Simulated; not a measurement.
**GeF₂ (triplet): PBE, BLYP, r2SCAN, B97M-V, PBE0, B3LYP over vertical spin and charge gaps, def2-QZVPP**

Aim: run GeF₂ (triplet) with these functionals over vertical spin and charge gaps, and hold them against the top wave-function level at the same points.

Program: an electronic-structure code, Gaussian basis. Level of theory: def2-QZVPP, all electrons in the functionals. These are calculated values, not measurements.

Plan: PBE, BLYP, r2SCAN, B97M-V, PBE0, B3LYP, at charge 0, triplet; charge 0, singlet; charge 0, quintet; charge 1, doublet; charge 1, quartet.

10 further runs of the same task are left out: 2 that didn't finish, 8 set aside as unsound or not needed.

**1. What is computed**

The geometry is a PBE0/def2-TZVP stationary point (not a proven minimum). No spin-orbit coupling is included. The filled d shell of Ge may be among the frozen orbitals whatever the setting's name suggests; the logs give the count.

3 atoms, charge 0, spin multiplicity 3.

Atoms are counted from 1 here; the program's logs count them from 0.

Bond lengths: Ge1–F2 1.738 Å, Ge1–F3 1.738 Å. Angles: F2–Ge1–F3 113.8°.

No dispersion term is added; B97M-V holds VV10 nonlocal correlation. B3LYP takes the VWN-RPA correlation.

The geometry shown and the zero of energy belong to the point charge 0, triplet. The yardstick, RCCSD(T), and other wave-function levels (R restricted, U unrestricted, valence and pair active spaces) come from earlier runs.

**2. PBE, charge 0, triplet**

in.yaml reads:

```yaml
crystal:
  periodic: [false, false, false]
  atoms:
    - {symbol: Ge, position_ang: [0.000000, -0.325890, 0.000000]}
    - {symbol: F, position_ang: [0.000000, 0.623017, -1.456249]}
    - {symbol: F, position_ang: [0.000000, 0.623017, 1.456249]}
basis:
  gaussian: {orbitals: "def2-QZVPP.json"}
magnetization: {spin_polarized: true, initial_magnetization: 2}
hamiltonian: {xc: {name: PBE}}
output: {orbitals: {seedname: orbitals}}
```

The run is started by

```sh
> dft run in.yaml --threads 1 --pin off --events-out ev --progress --plain --max-ram 2393MiB
```

The program printed (excerpt; [...] marks lines left out):

```text
Functional definition: PBE
  name "PBE"
  cite "Perdew, Burke & Ernzerhof, Phys. Rev. Lett. 77, 3865 (1996) doi:10.1103/PhysRevLett.77.3865"
  parent pbe
[...]
875 factors; their error is unknown
[...]
mean field -61941.19193429 eV, -2276.2968183371 hartree, gradient 3.3e-5 eV, S^2 2.001896; 0 other end points of the search recorded, 0 dependent functions left out
reference -61941.19197184 eV, -2276.2968197171 hartree; 26, 24 occupied and 177, 179 virtual orbitals, 875 factors
Total energy: -61941.19197184 eV, -2276.2968197171 hartree
```

Wall time 4.9 s (1 thread of Arm Neoverse V1, shared host).

From the report: ⟨S²⟩ of the determinant 2.002 (pure triplet: 2.00).

**3. PBE, charge 0, singlet**

in.yaml: that of step 2 with these lines changed.

```diff
@@ -8,3 +8,2 @@
   gaussian: {orbitals: "def2-QZVPP.json"}
-magnetization: {spin_polarized: true, initial_magnetization: 2}
 hamiltonian: {xc: {name: PBE}}
```

The command is unchanged.

The program printed (excerpt; [...] marks lines left out):

```text
Functional definition: PBE
  name "PBE"
  cite "Perdew, Burke & Ernzerhof, Phys. Rev. Lett. 77, 3865 (1996) doi:10.1103/PhysRevLett.77.3865"
  parent pbe
[...]
875 factors; their error is unknown
[...]
mean field -61944.54391944 eV, -2276.4200015196 hartree, gradient 3.5e-5 eV, S^2 0.000000; 0 other end points of the search recorded, 0 dependent functions left out
reference -61944.54394801 eV, -2276.4200025695 hartree; 25, 25 occupied and 178, 178 virtual orbitals, 875 factors
Total energy: -61944.54394801 eV, -2276.4200025695 hartree
```

Run time: 2.9 s. Hardware: 1 thread of Arm Neoverse V1, shared host.

From charge 0, triplet: -3.352 eV.

**4. PBE, charge 0, quintet**

in.yaml: that of step 3 with these lines changed.

```diff
@@ -8,2 +8,3 @@
   gaussian: {orbitals: "def2-QZVPP.json"}
+magnetization: {spin_polarized: true, initial_magnetization: 4}
 hamiltonian: {xc: {name: PBE}}
```

Same command.

The program printed (excerpt; [...] marks lines left out):

```text
Functional definition: PBE
  name "PBE"
  cite "Perdew, Burke & Ernzerhof, Phys. Rev. Lett. 77, 3865 (1996) doi:10.1103/PhysRevLett.77.3865"
  parent pbe
[...]
875 factors; their error is unknown
[...]
mean field -61932.36788799 eV, -2275.9725406170 hartree, gradient 3.0e-6 eV, S^2 6.003241; 18 other end points of the search recorded, 0 dependent functions left out
reference -61932.36792832 eV, -2275.9725420991 hartree; 27, 23 occupied and 176, 180 virtual orbitals, 875 factors
Total energy: -61932.36792832 eV, -2275.9725420991 hartree
```

It took 50 s on 1 thread of Arm Neoverse V1, shared host; peak memory 0.48 GiB.

From the report: ⟨S²⟩ of the determinant 6.003 (pure quintet: 6.00).

From charge 0, triplet: +8.824 eV.

**5. PBE, charge 1, doublet**

in.yaml: that of step 4 with these lines changed.

```diff
@@ -8,3 +8,4 @@
   gaussian: {orbitals: "def2-QZVPP.json"}
-magnetization: {spin_polarized: true, initial_magnetization: 4}
+total_charge: 1
+magnetization: {spin_polarized: true, initial_magnetization: 1}
 hamiltonian: {xc: {name: PBE}}
```

Launched as before.

The program printed (excerpt; [...] marks lines left out):

```text
Functional definition: PBE
  name "PBE"
  cite "Perdew, Burke & Ernzerhof, Phys. Rev. Lett. 77, 3865 (1996) doi:10.1103/PhysRevLett.77.3865"
  parent pbe
[...]
875 factors; their error is unknown
[...]
mean field -61933.48977886 eV, -2276.0137693458 hartree, gradient 2.0e-5 eV, S^2 0.752372; 0 other end points of the search recorded, 0 dependent functions left out
reference -61933.48980997 eV, -2276.0137704894 hartree; 25, 24 occupied and 178, 179 virtual orbitals, 875 factors
Total energy: -61933.48980997 eV, -2276.0137704894 hartree
```

It took 5.5 s on 1 thread of Arm Neoverse V1, shared host.

From the report: ⟨S²⟩ of the determinant 0.752 (pure doublet: 0.75).

From charge 0, triplet: +7.702 eV.

**6. PBE, charge 1, quartet**

in.yaml: that of step 5 with these lines changed.

```diff
@@ -9,3 +9,3 @@
 total_charge: 1
-magnetization: {spin_polarized: true, initial_magnetization: 1}
+magnetization: {spin_polarized: true, initial_magnetization: 3}
 hamiltonian: {xc: {name: PBE}}
```

The command is unchanged.

The program printed (excerpt; [...] marks lines left out):

```text
Functional definition: PBE
  name "PBE"
  cite "Perdew, Burke & Ernzerhof, Phys. Rev. Lett. 77, 3865 (1996) doi:10.1103/PhysRevLett.77.3865"
  parent pbe
[...]
875 factors; their error is unknown
[...]
mean field -61926.98477416 eV, -2275.7747148325 hartree, gradient 3.2e-6 eV, S^2 3.753053; 12 other end points of the search recorded, 0 dependent functions left out
reference -61926.98481412 eV, -2275.7747163010 hartree; 26, 23 occupied and 177, 180 virtual orbitals, 875 factors
Total energy: -61926.98481412 eV, -2275.7747163010 hartree
```

Wall time 44 s (1 thread of Arm Neoverse V1, shared host); peak memory 0.46 GiB.

From the report: ⟨S²⟩ of the determinant 3.753 (pure quartet: 3.75).

From charge 0, triplet: +14.207 eV.

**7. BLYP, charge 0, triplet**

in.yaml: that of step 6 with these lines changed.

```diff
@@ -8,5 +8,3 @@
   gaussian: {orbitals: "def2-QZVPP.json"}
-total_charge: 1
-magnetization: {spin_polarized: true, initial_magnetization: 3}
-hamiltonian: {xc: {name: PBE}}
-output: {orbitals: {seedname: orbitals}}
+magnetization: {spin_polarized: true, initial_magnetization: 2}
+hamiltonian: {xc: {name: BLYP}}
```

The command is unchanged.

The program printed (excerpt; [...] marks lines left out):

```text
Functional definition: BLYP
  name "BLYP"
  cite "Becke, Phys. Rev. A 38, 3098 (1988) doi:10.1103/PhysRevA.38.3098"
  cite "Lee, Yang & Parr, Phys. Rev. B 37, 785 (1988) doi:10.1103/PhysRevB.37.785"
[...]
875 factors; their error is unknown
[...]
mean field -61956.20459103 eV, -2276.8485232966 hartree, gradient 9.9e-6 eV, S^2 2.001710; 0 other end points of the search recorded, 0 dependent functions left out
reference -61956.20485003 eV, -2276.8485328146 hartree; 26, 24 occupied and 177, 179 virtual orbitals, 875 factors
Total energy: -61956.20485003 eV, -2276.8485328146 hartree
```

It took 4.8 s on 1 thread of Arm Neoverse V1, shared host.

From the report: ⟨S²⟩ of the determinant 2.002 (pure triplet: 2.00).

**8. BLYP, charge 0, singlet**

in.yaml: that of step 7 with these lines changed.

```diff
@@ -8,3 +8,2 @@
   gaussian: {orbitals: "def2-QZVPP.json"}
-magnetization: {spin_polarized: true, initial_magnetization: 2}
 hamiltonian: {xc: {name: BLYP}}
```

Launched as before.

The program printed (excerpt; [...] marks lines left out):

```text
Functional definition: BLYP
  name "BLYP"
  cite "Becke, Phys. Rev. A 38, 3098 (1988) doi:10.1103/PhysRevA.38.3098"
  cite "Lee, Yang & Parr, Phys. Rev. B 37, 785 (1988) doi:10.1103/PhysRevB.37.785"
[...]
875 factors; their error is unknown
[...]
mean field -61959.74644329 eV, -2276.9786839662 hartree, gradient 3.8e-5 eV, S^2 0.000000; 0 other end points of the search recorded, 0 dependent functions left out
reference -61959.74668755 eV, -2276.9786929428 hartree; 25, 25 occupied and 178, 178 virtual orbitals, 875 factors
Total energy: -61959.74668755 eV, -2276.9786929428 hartree
```

Wall time 2.8 s (1 thread of Arm Neoverse V1, shared host).

From charge 0, triplet: -3.542 eV.

**9. BLYP, charge 0, quintet**

in.yaml: that of step 8 with these lines changed.

```diff
@@ -8,2 +8,3 @@
   gaussian: {orbitals: "def2-QZVPP.json"}
+magnetization: {spin_polarized: true, initial_magnetization: 4}
 hamiltonian: {xc: {name: BLYP}}
```

The command is unchanged.

The program printed (excerpt; [...] marks lines left out):

```text
Functional definition: BLYP
  name "BLYP"
  cite "Becke, Phys. Rev. A 38, 3098 (1988) doi:10.1103/PhysRevA.38.3098"
  cite "Lee, Yang & Parr, Phys. Rev. B 37, 785 (1988) doi:10.1103/PhysRevB.37.785"
[...]
875 factors; their error is unknown
[...]
mean field -61947.23561348 eV, -2276.5189194509 hartree, gradient 4.5e-6 eV, S^2 6.003689; 17 other end points of the search recorded, 0 dependent functions left out
reference -61947.23588375 eV, -2276.5189293832 hartree; 27, 23 occupied and 176, 180 virtual orbitals, 875 factors
Total energy: -61947.23588375 eV, -2276.5189293832 hartree
```

It took 46 s on 1 thread of Arm Neoverse V1, shared host; peak memory 0.48 GiB.

From the report: ⟨S²⟩ of the determinant 6.004 (pure quintet: 6.00).

From charge 0, triplet: +8.969 eV.

**10. BLYP, charge 1, doublet**

in.yaml: that of step 9 with these lines changed.

```diff
@@ -8,3 +8,4 @@
   gaussian: {orbitals: "def2-QZVPP.json"}
-magnetization: {spin_polarized: true, initial_magnetization: 4}
+total_charge: 1
+magnetization: {spin_polarized: true, initial_magnetization: 1}
 hamiltonian: {xc: {name: BLYP}}
```

Same command.

The program printed (excerpt; [...] marks lines left out):

```text
Functional definition: BLYP
  name "BLYP"
  cite "Becke, Phys. Rev. A 38, 3098 (1988) doi:10.1103/PhysRevA.38.3098"
  cite "Lee, Yang & Parr, Phys. Rev. B 37, 785 (1988) doi:10.1103/PhysRevB.37.785"
[...]
875 factors; their error is unknown
[...]
mean field -61948.69020700 eV, -2276.5723747767 hartree, gradient 3.8e-5 eV, S^2 0.752076; 0 other end points of the search recorded, 0 dependent functions left out
reference -61948.69045495 eV, -2276.5723838889 hartree; 25, 24 occupied and 178, 179 virtual orbitals, 875 factors
Total energy: -61948.69045495 eV, -2276.5723838889 hartree
```

Wall time 6.5 s (1 thread of Arm Neoverse V1, shared host).

From the report: ⟨S²⟩ of the determinant 0.752 (pure doublet: 0.75).

From charge 0, triplet: +7.514 eV.

**11. BLYP, charge 1, quartet**

in.yaml: that of step 10 with these lines changed.

```diff
@@ -9,3 +9,3 @@
 total_charge: 1
-magnetization: {spin_polarized: true, initial_magnetization: 1}
+magnetization: {spin_polarized: true, initial_magnetization: 3}
 hamiltonian: {xc: {name: BLYP}}
```

The command is unchanged.

The program printed (excerpt; [...] marks lines left out):

```text
Functional definition: BLYP
  name "BLYP"
  cite "Becke, Phys. Rev. A 38, 3098 (1988) doi:10.1103/PhysRevA.38.3098"
  cite "Lee, Yang & Parr, Phys. Rev. B 37, 785 (1988) doi:10.1103/PhysRevB.37.785"
[...]
875 factors; their error is unknown
[...]
mean field -61942.06447499 eV, -2276.3288836167 hartree, gradient 3.9e-6 eV, S^2 3.753235; 12 other end points of the search recorded, 0 dependent functions left out
reference -61942.06474238 eV, -2276.3288934429 hartree; 26, 23 occupied and 177, 180 virtual orbitals, 875 factors
Total energy: -61942.06474238 eV, -2276.3288934429 hartree
```

It took 46 s on 1 thread of Arm Neoverse V1, shared host; peak memory 0.46 GiB.

From the report: ⟨S²⟩ of the determinant 3.753 (pure quartet: 3.75).

From charge 0, triplet: +14.140 eV.

**12. r2SCAN, charge 0, triplet**

in.yaml: that of step 11 with these lines changed.

```diff
@@ -8,4 +8,3 @@
   gaussian: {orbitals: "def2-QZVPP.json"}
-total_charge: 1
-magnetization: {spin_polarized: true, initial_magnetization: 3}
-hamiltonian: {xc: {name: BLYP}}
+magnetization: {spin_polarized: true, initial_magnetization: 2}
+hamiltonian: {xc: {name: r2SCAN}}
```

Same command.

The program printed (excerpt; [...] marks lines left out):

```text
Functional definition: r2SCAN
  name "r2SCAN"
  cite "Furness, Kaplan, Ning, Perdew & Sun, J. Phys. Chem. Lett. 11, 8208 (2020) doi:10.1021/acs.jpclett.0c02405"
  cite "Furness, Kaplan, Ning, Perdew & Sun, J. Phys. Chem. Lett. 11, 9248 (2020) doi:10.1021/acs.jpclett.0c03077"
  parent r2scan
[...]
875 factors; their error is unknown
[...]
mean field -61952.27527213 eV, -2276.7041234902 hartree, gradient 1.3e-5 eV, S^2 2.003975; 0 other end points of the search recorded, 0 dependent functions left out
reference -61952.27528671 eV, -2276.7041240261 hartree; 26, 24 occupied and 177, 179 virtual orbitals, 875 factors
Total energy: -61952.27528671 eV, -2276.7041240261 hartree
```

Run time: 10 s. Hardware: 1 thread of Arm Neoverse V1, shared host; peak memory 0.27 GiB.

From the report: ⟨S²⟩ of the determinant 2.004 (pure triplet: 2.00).

**13. r2SCAN, charge 0, singlet**

in.yaml: that of step 12 with these lines changed.

```diff
@@ -8,3 +8,2 @@
   gaussian: {orbitals: "def2-QZVPP.json"}
-magnetization: {spin_polarized: true, initial_magnetization: 2}
 hamiltonian: {xc: {name: r2SCAN}}
```

Same command.

The program printed (excerpt; [...] marks lines left out):

```text
Functional definition: r2SCAN
  name "r2SCAN"
  cite "Furness, Kaplan, Ning, Perdew & Sun, J. Phys. Chem. Lett. 11, 8208 (2020) doi:10.1021/acs.jpclett.0c02405"
  cite "Furness, Kaplan, Ning, Perdew & Sun, J. Phys. Chem. Lett. 11, 9248 (2020) doi:10.1021/acs.jpclett.0c03077"
  parent r2scan
[...]
875 factors; their error is unknown
[...]
mean field -61955.40724777 eV, -2276.8192214722 hartree, gradient 1.3e-5 eV, S^2 0.000000; 0 other end points of the search recorded, 0 dependent functions left out
reference -61955.40725637 eV, -2276.8192217884 hartree; 25, 25 occupied and 178, 178 virtual orbitals, 875 factors
Total energy: -61955.40725637 eV, -2276.8192217884 hartree
```

Run time: 6 s. Hardware: 1 thread of Arm Neoverse V1, shared host.

From charge 0, triplet: -3.132 eV.

**14. r2SCAN, charge 0, quintet**

in.yaml: that of step 13 with these lines changed.

```diff
@@ -8,2 +8,3 @@
   gaussian: {orbitals: "def2-QZVPP.json"}
+magnetization: {spin_polarized: true, initial_magnetization: 4}
 hamiltonian: {xc: {name: r2SCAN}}
```

The command is unchanged.

The program printed (excerpt; [...] marks lines left out):

```text
Functional definition: r2SCAN
  name "r2SCAN"
  cite "Furness, Kaplan, Ning, Perdew & Sun, J. Phys. Chem. Lett. 11, 8208 (2020) doi:10.1021/acs.jpclett.0c02405"
  cite "Furness, Kaplan, Ning, Perdew & Sun, J. Phys. Chem. Lett. 11, 9248 (2020) doi:10.1021/acs.jpclett.0c03077"
  parent r2scan
[...]
875 factors; their error is unknown
[...]
mean field -61943.35211791 eV, -2276.3762036212 hartree, gradient 2.9e-6 eV, S^2 6.007252; 16 other end points of the search recorded, 0 dependent functions left out
reference -61943.35213256 eV, -2276.3762041596 hartree; 27, 23 occupied and 176, 180 virtual orbitals, 875 factors
Total energy: -61943.35213256 eV, -2276.3762041596 hartree
```

It took 2.7 min on 1 thread of Arm Neoverse V1, shared host; peak memory 0.54 GiB.

From the report: ⟨S²⟩ of the determinant 6.007 (pure quintet: 6.00).

From charge 0, triplet: +8.923 eV.

**15. r2SCAN, charge 1, doublet**

in.yaml: that of step 14 with these lines changed.

```diff
@@ -8,3 +8,4 @@
   gaussian: {orbitals: "def2-QZVPP.json"}
-magnetization: {spin_polarized: true, initial_magnetization: 4}
+total_charge: 1
+magnetization: {spin_polarized: true, initial_magnetization: 1}
 hamiltonian: {xc: {name: r2SCAN}}
```

The command is unchanged.

The program printed (excerpt; [...] marks lines left out):

```text
Functional definition: r2SCAN
  name "r2SCAN"
  cite "Furness, Kaplan, Ning, Perdew & Sun, J. Phys. Chem. Lett. 11, 8208 (2020) doi:10.1021/acs.jpclett.0c02405"
  cite "Furness, Kaplan, Ning, Perdew & Sun, J. Phys. Chem. Lett. 11, 9248 (2020) doi:10.1021/acs.jpclett.0c03077"
  parent r2scan
[...]
875 factors; their error is unknown
[...]
mean field -61944.29242936 eV, -2276.4107594294 hartree, gradient 8.3e-5 eV, S^2 0.755901; 0 other end points of the search recorded, 0 dependent functions left out
reference -61944.29243927 eV, -2276.4107597938 hartree; 25, 24 occupied and 178, 179 virtual orbitals, 875 factors
Total energy: -61944.29243927 eV, -2276.4107597938 hartree
```

Run time: 11 s. Hardware: 1 thread of Arm Neoverse V1, shared host; peak memory 0.27 GiB.

From the report: ⟨S²⟩ of the determinant 0.756 (pure doublet: 0.75).

From charge 0, triplet: +7.983 eV.

**16. r2SCAN, charge 1, quartet**

in.yaml: that of step 15 with these lines changed.

```diff
@@ -9,3 +9,3 @@
 total_charge: 1
-magnetization: {spin_polarized: true, initial_magnetization: 1}
+magnetization: {spin_polarized: true, initial_magnetization: 3}
 hamiltonian: {xc: {name: r2SCAN}}
```

Launched as before.

The program printed (excerpt; [...] marks lines left out):

```text
Functional definition: r2SCAN
  name "r2SCAN"
  cite "Furness, Kaplan, Ning, Perdew & Sun, J. Phys. Chem. Lett. 11, 8208 (2020) doi:10.1021/acs.jpclett.0c02405"
  cite "Furness, Kaplan, Ning, Perdew & Sun, J. Phys. Chem. Lett. 11, 9248 (2020) doi:10.1021/acs.jpclett.0c03077"
  parent r2scan
[...]
875 factors; their error is unknown
[...]
mean field -61937.91579935 eV, -2276.1764225989 hartree, gradient 1.9e-6 eV, S^2 3.756535; 13 other end points of the search recorded, 0 dependent functions left out
reference -61937.91581350 eV, -2276.1764231191 hartree; 26, 23 occupied and 177, 180 virtual orbitals, 875 factors
Total energy: -61937.91581350 eV, -2276.1764231191 hartree
```

It took 2.4 min on 1 thread of Arm Neoverse V1, shared host; peak memory 0.51 GiB.

From the report: ⟨S²⟩ of the determinant 3.757 (pure quartet: 3.75).

From charge 0, triplet: +14.359 eV.

**17. B97M-V, charge 0, triplet**

in.yaml: that of step 16 with these lines changed.

```diff
@@ -8,4 +8,3 @@
   gaussian: {orbitals: "def2-QZVPP.json"}
-total_charge: 1
-magnetization: {spin_polarized: true, initial_magnetization: 3}
-hamiltonian: {xc: {name: r2SCAN}}
+magnetization: {spin_polarized: true, initial_magnetization: 2}
+hamiltonian: {xc: {name: B97M-V}}
```

The command is unchanged.

The program printed (excerpt; [...] marks lines left out):

```text
Functional definition: B97M-V
  name "B97M-V"
  cite "Mardirossian & Head-Gordon, J. Chem. Phys. 142, 074111 (2015) doi:10.1063/1.4907719"
  cite "Becke, J. Chem. Phys. 107, 8554 (1997) doi:10.1063/1.475007"
  cite "Vydrov & Van Voorhis, J. Chem. Phys. 133, 244103 (2010) doi:10.1063/1.3521275"
  # Of w^i u^j: cxij and so on, Table III.
[...]
  gx(w, u) = cx00 + cx01*u + cx02*u^2 + (cx10 + cx11*u)*w
[...]
  gos(w, u) = cos00 + cos01*u + cos03*u^3 + cos10*w + cos32*w^3*u^2
[...]
      + integral(e_c_pw_mod_opposite_spin*gos(b97_w_opposite, b97_u_opposite)) + vv10(b, c)
875 factors; their error is unknown
[...]
mean field -61941.81422698 eV, -2276.3196871720 hartree, gradient 6.8e-5 eV, S^2 2.002461; 0 other end points of the search recorded, 0 dependent functions left out
reference -61941.81428088 eV, -2276.3196891525 hartree; 26, 24 occupied and 177, 179 virtual orbitals, 875 factors
Total energy: -61941.81428088 eV, -2276.3196891525 hartree
```

Wall time 17 s (1 thread of Arm Neoverse V1, shared host); peak memory 0.33 GiB.

From the report: ⟨S²⟩ of the determinant 2.002 (pure triplet: 2.00).

**18. B97M-V, charge 0, singlet**

in.yaml: that of step 17 with these lines changed.

```diff
@@ -8,3 +8,2 @@
   gaussian: {orbitals: "def2-QZVPP.json"}
-magnetization: {spin_polarized: true, initial_magnetization: 2}
 hamiltonian: {xc: {name: B97M-V}}
```

Same command.

The program printed (excerpt; [...] marks lines left out):

```text
Functional definition: B97M-V
  name "B97M-V"
  cite "Mardirossian & Head-Gordon, J. Chem. Phys. 142, 074111 (2015) doi:10.1063/1.4907719"
  cite "Becke, J. Chem. Phys. 107, 8554 (1997) doi:10.1063/1.475007"
  cite "Vydrov & Van Voorhis, J. Chem. Phys. 133, 244103 (2010) doi:10.1063/1.3521275"
  # Of w^i u^j: cxij and so on, Table III.
[...]
  gx(w, u) = cx00 + cx01*u + cx02*u^2 + (cx10 + cx11*u)*w
[...]
  gos(w, u) = cos00 + cos01*u + cos03*u^3 + cos10*w + cos32*w^3*u^2
[...]
      + integral(e_c_pw_mod_opposite_spin*gos(b97_w_opposite, b97_u_opposite)) + vv10(b, c)
875 factors; their error is unknown
[...]
mean field -61945.21829193 eV, -2276.4447842515 hartree, gradient 2.9e-5 eV, S^2 0.000000; 0 other end points of the search recorded, 0 dependent functions left out
reference -61945.21833428 eV, -2276.4447858077 hartree; 25, 25 occupied and 178, 178 virtual orbitals, 875 factors
Total energy: -61945.21833428 eV, -2276.4447858077 hartree
```

It took 9.5 s on 1 thread of Arm Neoverse V1, shared host.

From charge 0, triplet: -3.404 eV.

[end of part 1 of 2]
